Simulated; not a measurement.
# TaN: stress in a strained cell, part 2 of 2

TaN is deformed so: equal xy, yz and zx engineering shear strains of +1 %. What stress and forces result, by LAPW, PAW and all-electron datasets made for the crystal?

DFT PBE; a database cell (COD). «Crystal datasets» are all-electron PAW datasets made for this crystal.

## Step 5: All-electron PAW on datasets made for the crystal

The input, input.yaml:

```yaml
crystal:
  lattice:
    - [5.1960008669, 0.0259800043, 0.0259800043]
    - [-2.5755010897, 4.4868787466, 0.0095093416]
    - [0.014555, 0.014555, 2.911]
  atoms:
    - { symbol: Ta, position: [0.3333333333, 0.6666666667, 0.5] }
    - { symbol: Ta, position: [0.6666666667, 0.3333333333, 0.5] }
    - { symbol: Ta, position: [0.0, 0.0, 0.0] }
    - { symbol: "N", position: [0.39285, 0.0, 0.0] }
    - { symbol: "N", position: [0.60715, 0.60715, 0.0] }
    - { symbol: "N", position: [0.0, 0.39285, 0.0] }
kpoints:
  mp_grid: { grid: [6, 6, 9] }
scf:
  occupations: { method: fermi_dirac, width: 0.01 }
hamiltonian:
  xc: pbe
  pseudopotentials: { kind: all_electron, datasets: crystal }
output:
  forces: true
  stress: true
  eigenvalues: true
  efg: { contact_densities: true }
```

The run is started by

```console
$ dft run input.yaml --threads 2 --pin off --max-ram 6144MiB --backend cpu --events-out ev --progress --plain --runs-dir out
```

The program printed:

```text
hamiltonian.pseudopotentials.datasets: crystal makes datasets for this crystal and solves the spheres of its atoms anew in each pass: cutoff 520.0 eV, the density's 2080.0 eV; for an error of 0.50 meV an atom under PBE, 3.0 meV for the cell; an energy difference from a run of another recipe may be off by several times the error for the cell, under r2SCAN by more, where some 0.1 meV an atom stays at smaller errors; N in spheres of 0.831 Å, 5 of its electrons in bands; Ta in spheres of 1.201 Å, 27 of its electrons in bands
band count auto-derived: 64 (N_el = 96.0; filled up to band 48; 58 by the electrons, moments and atoms)
Ta: output.efg is read without spin–orbit coupling, which moves field gradients at and beside such atoms by some per cent and up to a factor of two; PAW files take it under magnetization.noncollinear and magnetization.spin_orbit
Engine: dft
Pseudopotentials: kind: all_electron
Pseudopotential: Ta, paw, valence charge 27, recommended cutoff 520 eV (normal), Koelling and Harmon's equation, gaussian nucleus
Pseudopotential: N, paw, valence charge 5, recommended cutoff 520 eV (normal), Koelling and Harmon's equation, gaussian nucleus
Functional definition: PBE
  parameter kappa = 0.804
  parameter beta = 0.06672455060314922
  exchange = pbe_x(kappa = kappa, mu = beta*pi^2/3)
  correlation = pbe_c(beta = beta)
Crystal: 6 atoms, lattice volume = 68.058 Å³
Basis set: ecut = 520 eV, 1843 PW (Γ), exchange–correlation on 80×80×48 points (8 copies of the dense FFT grid, shifted against one another)
Bands: 64, of which v1, the nominal top of the filled ones, is band 48 counted from 1 (47 counted from 0)
Symmetry: 1 space group operations
Space group: P1 (ITA 1), of the structure as read, at distance tolerance 4.1e-5 Å
k-points: 164 of 324 (time reversal used)
Non-local potential: Ta, projectors of the file, l = 0: 2, l = 1: 2, l = 2: 1, l = 3: 2
Non-local potential: N, projectors of the file, l = 0: 1, l = 1: 1
PAW form: soft (Blöchl's): semilocal exchange-correlation on the pseudo side does not see the compensation charge
PAW one-centre angular grid: Ta, 590 points (default); XC on its mesh's 1779 points in the sphere
PAW one-centre angular grid: N, 110 points (default); XC on its mesh's 1895 points in the sphere
Initial density: superposition of atomic densities (neutral atoms: chi_scale 0, normalization atom)
Initial wavefunctions: pseudopotential atomic-orbital guess
Functional: x = pbe(κ = 0.804, μ = 0.2195149727645171), c = pbe(β = 0.06672455060314922)
iter 1 solved again at ethr=3.89e-2 eV; its pass at ethr=1.00e-1 eV (dr2=3.74e1 eV) is discarded
SCF iter   1: F=—  HF=-1278194.190104 eV  |F-HF|=—  |Δ(HF+E_count)|=         —  Δρ=2.13e-1  dr2=3.64e1  ethr=3.89e-2  ⟨swp⟩=2.0  Hψ=49520  notcnv=0
preconditioner: auto → Kerker (q_TF=auto, 2.889 Å⁻¹)  [metal: Δε(μ)=0.016 eV  Ē_g=23.276 eV  σ=0.010 eV  W_gap=0.36  n_scr=32 (ndim 8)  ℏωp=42.7 eV  f_vac=0.000  D(μ)=1.66/eV (n_scr^D=6)]
SCF iter   2: F=—  HF=-1278185.972366 eV  |F-HF|=—  |Δ(HF+E_count)|=    8.22e0  Δρ=7.27e-2  dr2=4.60e0  ethr=3.79e-2  ⟨swp⟩=3.1  Hψ=22932  notcnv=0  defer=1
preconditioner: auto → Resta (q_TF=auto, 2.889 Å⁻¹)  ε∞=4.2  [insulator: Δε(μ)=0.150 eV  Ē_g=23.728 eV  σ=0.010 eV  W_gap=0.52  n_scr=32 (ndim 8)  ℏωp=42.7 eV  f_vac=0.000  D(μ)=0.33/eV (n_scr^D=0)  ε∞_Penn≈4.2]
iter 3 solved again at ethr=3.91e-4 eV; its pass at ethr=4.79e-3 eV (dr2=3.75e-1 eV) is discarded
SCF iter   3: F=—  HF=-1278184.656498 eV  |F-HF|=—  |Δ(HF+E_count)|=    1.32e0  Δρ=3.48e-2  dr2=3.77e-1  ethr=3.91e-4  ⟨swp⟩=2.0  Hψ=46169  notcnv=0  defer=1
SCF iter   4: F=—  HF=-1278184.659089 eV  |F-HF|=—  |Δ(HF+E_count)|=   2.59e-3  Δρ=1.44e-2  dr2=5.80e-2  ethr=3.91e-4  ⟨swp⟩=3.0  Hψ=26296  notcnv=0  defer=2
SCF iter   5: F=—  HF=-1278184.656954 eV  |F-HF|=—  |Δ(HF+E_count)|=   2.14e-3  Δρ=3.03e-3  dr2=5.36e-3  ethr=6.04e-5  ⟨swp⟩=3.1  Hψ=26891  notcnv=0  defer=3
SCF iter   6: F=—  HF=-1278184.657323 eV  |F-HF|=—  |Δ(HF+E_count)|=   3.69e-4  Δρ=8.06e-4  dr2=4.11e-4  ethr=5.59e-6  ⟨swp⟩=3.1  Hψ=25675  notcnv=0  defer=2
SCF iter   7: F=—  HF=-1278184.657345 eV  |F-HF|=—  |Δ(HF+E_count)|=   2.23e-5  Δρ=3.56e-4  dr2=1.45e-4  ethr=4.28e-7  ⟨swp⟩=3.0  Hψ=23715  notcnv=0  defer=2
SCF iter   8: F=—  HF=-1278184.657300 eV  |F-HF|=—  |Δ(HF+E_count)|=   4.49e-5  Δρ=1.48e-4  dr2=9.55e-6  ethr=1.51e-7  ⟨swp⟩=3.0  Hψ=23152  notcnv=0  defer=2
SCF iter   9: F=—  HF=-1278184.657277 eV  |F-HF|=—  |Δ(HF+E_count)|=   2.38e-5  Δρ=4.14e-5  dr2=1.17e-6  ethr=9.95e-9  ⟨swp⟩=3.0  Hψ=19347  notcnv=0  defer=1
SCF iter  10: F=-1278184.657277 eV  HF=-1278184.657277 eV  |F-HF|=2.44e-8  |Δ(HF+E_count)|=   5.36e-8  Δρ=8.38e-6  dr2=5.42e-8  ethr=1.22e-9  ⟨swp⟩=3.0  Hψ=20055  notcnv=0  defer=1
SCF 1 converged in 10 iterations: F = -1278184.657277 eV  dr2 = 5.42e-8
  Residual-converged pass: ⟨swp⟩=3.0  Hψ=19905  notcnv=0  max |occ|·‖R‖ = 6.5e-6 eV (tolerance 6.7e-6 eV)  dr2=5.46e-8  dr2_onsite=4.67e-8  max |Δocc| = 4.8e-10
SCF converged after 10 iterations
Free energy (F): -1278184.657277 eV
Harris-Foulkes:  -1278184.657277 eV  (|F-HF|=2.44e-8)
Internal energy: -1278184.656630 eV  (E = F + TS)
E sigma→0 (E₀):  -1278184.656953 eV
Entropy (-TS):   -0.000647 eV (-0.108 meV/atom)
Past the cutoff: the bands carry plane waves up to 1.75 times it, of which those up to 1.5 times it add -0.000300 eV an atom, each by itself; the spheres take 0.000163 eV an atom off the energy for waves past 1.75 times it
By the cutoff:   a pressure is off by up to 0.007 GPa (1.2 times the spheres' own share and the shells' term, over an atom's volume, and 0.004 GPa: a bound that held against runs at twice the plane waves)
Past the cutoffs: a stress includes 0.0022 GPa for waves and charges beyond them, in addition to the slope of what the spheres take
In the spheres:  the bands' charges fall short by 1.6e-6 e at most (sound up to 1e-3)
Fermi energy:    24.652578 eV
--- Per-component energies (eV) ---
  The terms above E_closure are by the made datasets' own strengths, without shells solved beside the bands.
--- Forces (eV/Å), atoms counted from 1 ---
  atom   1  Ta    -0.04822818    -0.04287810     0.00750838
  atom   2  Ta     0.04884135    -0.04353406     0.00287152
  atom   3  Ta     0.00257086    -0.13474700    -0.00025248
  atom   4  N      0.03106900     0.05275768     0.03340705
  atom   5  N      0.00100911     0.05411320    -0.05365739
  atom   6  N     -0.03526135     0.11427290     0.01012248
  max |Σ_I F_I| component: 1.54e-5 eV/Å
--- Stress (GPa, compression-positive) ---
        5.232699      -1.919780      -1.918141
       -1.919780       5.228946      -1.917801
       -1.918141      -1.917801       4.805171
  P = ⅓ Tr σ = 5.0889 GPa (50.889 kbar)
--- PAW observables at the nuclei: V_zz in 10²¹ V/m², potentials from the cell's mean, atoms counted from 1 ---
  atom   1  Ta V_zz =   -18.442548   η = 0.1460   by run symmetry: allowed
            electrostatic potential = -14499.173013 V   contact ρ = 8150575.877703 e/Å³
  atom   2  Ta V_zz =   -18.441913   η = 0.1458   by run symmetry: allowed
            electrostatic potential = -14499.173000 V   contact ρ = 8150575.877745 e/Å³
  atom   3  Ta V_zz =   +10.789573   η = 0.1107   by run symmetry: allowed
            electrostatic potential = -14499.762854 V   contact ρ = 8150636.657929 e/Å³
  atom   4  N  V_zz =    -1.394035   η = 0.3836   by run symmetry: allowed
            electrostatic potential = -528.683802 V   contact ρ = 1414.271408 e/Å³
  atom   5  N  V_zz =    -1.315891   η = 0.3982   by run symmetry: allowed
            electrostatic potential = -528.689205 V   contact ρ = 1414.261889 e/Å³
  atom   6  N  V_zz =    -1.468226   η = 0.3789   by run symmetry: allowed
            electrostatic potential = -528.678411 V   contact ρ = 1414.281336 e/Å³
--- Band table (eV; the first three rows and the last of 164) ---
  k-point 0: bands = ["-44.6907", "-44.6458", "-44.0559", "-11.5159", "-11.5114", "-11.1637", "-11.1587", "-10.9868", "-10.8785", "-10.7236", "-10.7220", "-10.1078", "3.5203", "3.5214", "3.5225", "3.5376", "3.5398", "3.5412", "3.5443", "3.5461", "3.5518", "3.5519", "3.5736", "3.5768", "3.5816", "3.5995", "4.0891", "4.1260", "4.1491", "4.1497", "4.1572", "4.1579", "4.2133", "6.3742", "9.0450", "9.0698", "15.3135", "18.0981", "18.1437", "18.2098", "18.9168", "18.9384", "19.6164", "19.7075", "20.4190", "21.3328", "22.7742", "23.7617", "23.7622", "25.2706", "25.2888", "26.5152", "26.5849", "26.6098", "27.2056", "27.8662", "27.8938", "29.8619"]
  k-point 1: bands = ["-44.6854", "-44.6407", "-44.0513", "-11.4988", "-11.4944", "-11.1460", "-11.1404", "-11.0923", "-10.9727", "-10.7221", "-10.7210", "-10.1889", "3.5219", "3.5227", "3.5243", "3.5383", "3.5396", "3.5417", "3.5478", "3.5495", "3.5506", "3.5513", "3.5737", "3.5756", "3.5769", "3.5936", "4.0909", "4.1262", "4.1484", "4.1490", "4.1599", "4.1606", "4.2074", "6.6018", "8.9832", "9.0063", "15.7214", "17.8820", "17.9224", "18.3968", "18.8180", "18.8521", "19.5631", "19.6355", "19.7681", "21.7907", "23.2821", "23.2857", "23.3500", "25.8718", "25.8918", "26.6226", "26.6557", "26.7352", "27.4371", "27.8871", "27.9343", "29.7347"]
  k-point 2: bands = ["-44.6721", "-44.6279", "-44.0398", "-11.4550", "-11.4509", "-11.3518", "-11.2053", "-11.0988", "-11.0915", "-10.7205", "-10.7199", "-10.3898", "3.5191", "3.5200", "3.5292", "3.5417", "3.5430", "3.5436", "3.5488", "3.5503", "3.5578", "3.5611", "3.5614", "3.5741", "3.5771", "3.5796", "4.0944", "4.1267", "4.1463", "4.1470", "4.1671", "4.1679", "4.1933", "7.2073", "8.8195", "8.8381", "16.8074", "17.3768", "17.4142", "17.9779", "18.6207", "18.6278", "19.3879", "19.4134", "19.4769", "22.8052", "22.8205", "23.0701", "24.6501", "26.1178", "26.1673", "26.7585", "26.7972", "27.2992", "28.0395", "28.3447", "28.4202", "29.5397"]
  k-point 163: bands = ["-44.6318", "-44.6190", "-44.0181", "-11.7721", "-11.6891", "-11.4000", "-11.3030", "-11.0793", "-10.9633", "-10.7364", "-10.7194", "-10.7066", "3.5004", "3.5097", "3.5234", "3.5414", "3.5498", "3.5513", "3.5518", "3.5546", "3.5615", "3.5634", "3.5682", "3.5757", "3.5806", "3.5814", "4.0963", "4.1273", "4.1419", "4.1430", "4.1696", "4.1810", "4.1813", "8.2487", "8.5944", "8.8916", "16.1365", "16.6275", "17.1168", "17.3246", "17.7561", "18.4560", "19.2305", "19.8089", "20.5898", "21.5710", "22.7725", "23.7484", "25.1890", "26.0243", "27.7690", "27.9209", "28.0740", "28.3376", "28.7984", "29.2509", "30.0314", "30.2497"]
```

Wall time 3.3 min (2 threads of Intel Xeon 6975P-C (Granite Rapids), shared host); peak memory 3.7 GiB.

Result: pressure 5.09 GPa; no gap; largest force 0.135 eV/Å; Vzz Ta1 -18.44 (η = 0.15), Ta2 -18.44 (η = 0.15), Ta3 10.79 (η = 0.11), N4 -1.39 (η = 0.38) (10²¹ V/m²).

## Step 6: Side by side

Stress (GPa, compression positive):

```
          method    xx    yy    zz     yz     xz     xy
            LAPW  5.23  5.23  4.81  -1.92  -1.92  -1.92
             PAW  5.18  5.18  4.70  -1.93  -1.93  -1.93
crystal datasets  5.23  5.23  4.81  -1.92  -1.92  -1.92
```

Forces (eV/Å):

```csv
atom,LAPW x,LAPW y,LAPW z,PAW x,PAW y,PAW z,crystal datasets x,crystal datasets y,crystal datasets z
Ta1,-0.048,-0.043,0.008,-0.048,-0.043,0.008,-0.048,-0.043,0.008
Ta2,0.049,-0.043,0.003,0.049,-0.044,0.003,0.049,-0.044,0.003
Ta3,0.003,-0.135,0.000,0.003,-0.136,0.000,0.003,-0.135,0.000
N4,0.031,0.053,0.033,0.043,0.053,0.034,0.031,0.053,0.033
N5,0.001,0.054,-0.054,-0.005,0.045,-0.054,0.001,0.054,-0.054
N6,-0.035,0.114,0.010,-0.041,0.126,0.010,-0.035,0.114,0.010
```

```
          method  pressure (GPa)  largest force (eV/Å)  Vzz Ta1 (10²¹ V/m²)  Vzz Ta2 (10²¹ V/m²)  Vzz Ta3 (10²¹ V/m²)  SCF cycles, all passes
            LAPW            5.09                 0.135                    –                    –                    –                      12
             PAW            5.02                 0.136               -20.14               -20.14                13.60                       7
crystal datasets            5.09                 0.135               -18.44               -18.44                10.79                      10
```

## Step 7: Results

What follows sums up all 2 parts.

| quantity | value |
| --- | --- |
| pressure | LAPW 5.09, PAW 5.02, crystal datasets 5.09 GPa |
| largest shear or deviatoric stress (LAPW) | 1.92 GPa |

**Reading.** The largest part of the stress beyond the pressure is 1.92 GPa in size; the atoms are carried along and not relaxed. No run of the undeformed cell stands beside it, so the pressure holds what the given cell had before the change. PAW: stress within 0.11 GPa of LAPW, forces within 12 meV/Å. Crystal datasets: stress within 0.01 GPa of LAPW, forces within 1 meV/Å. Spin-orbit coupling is left out, though the cell holds Ta; in elements this heavy it can shift bands and gaps by tenths of an eV.
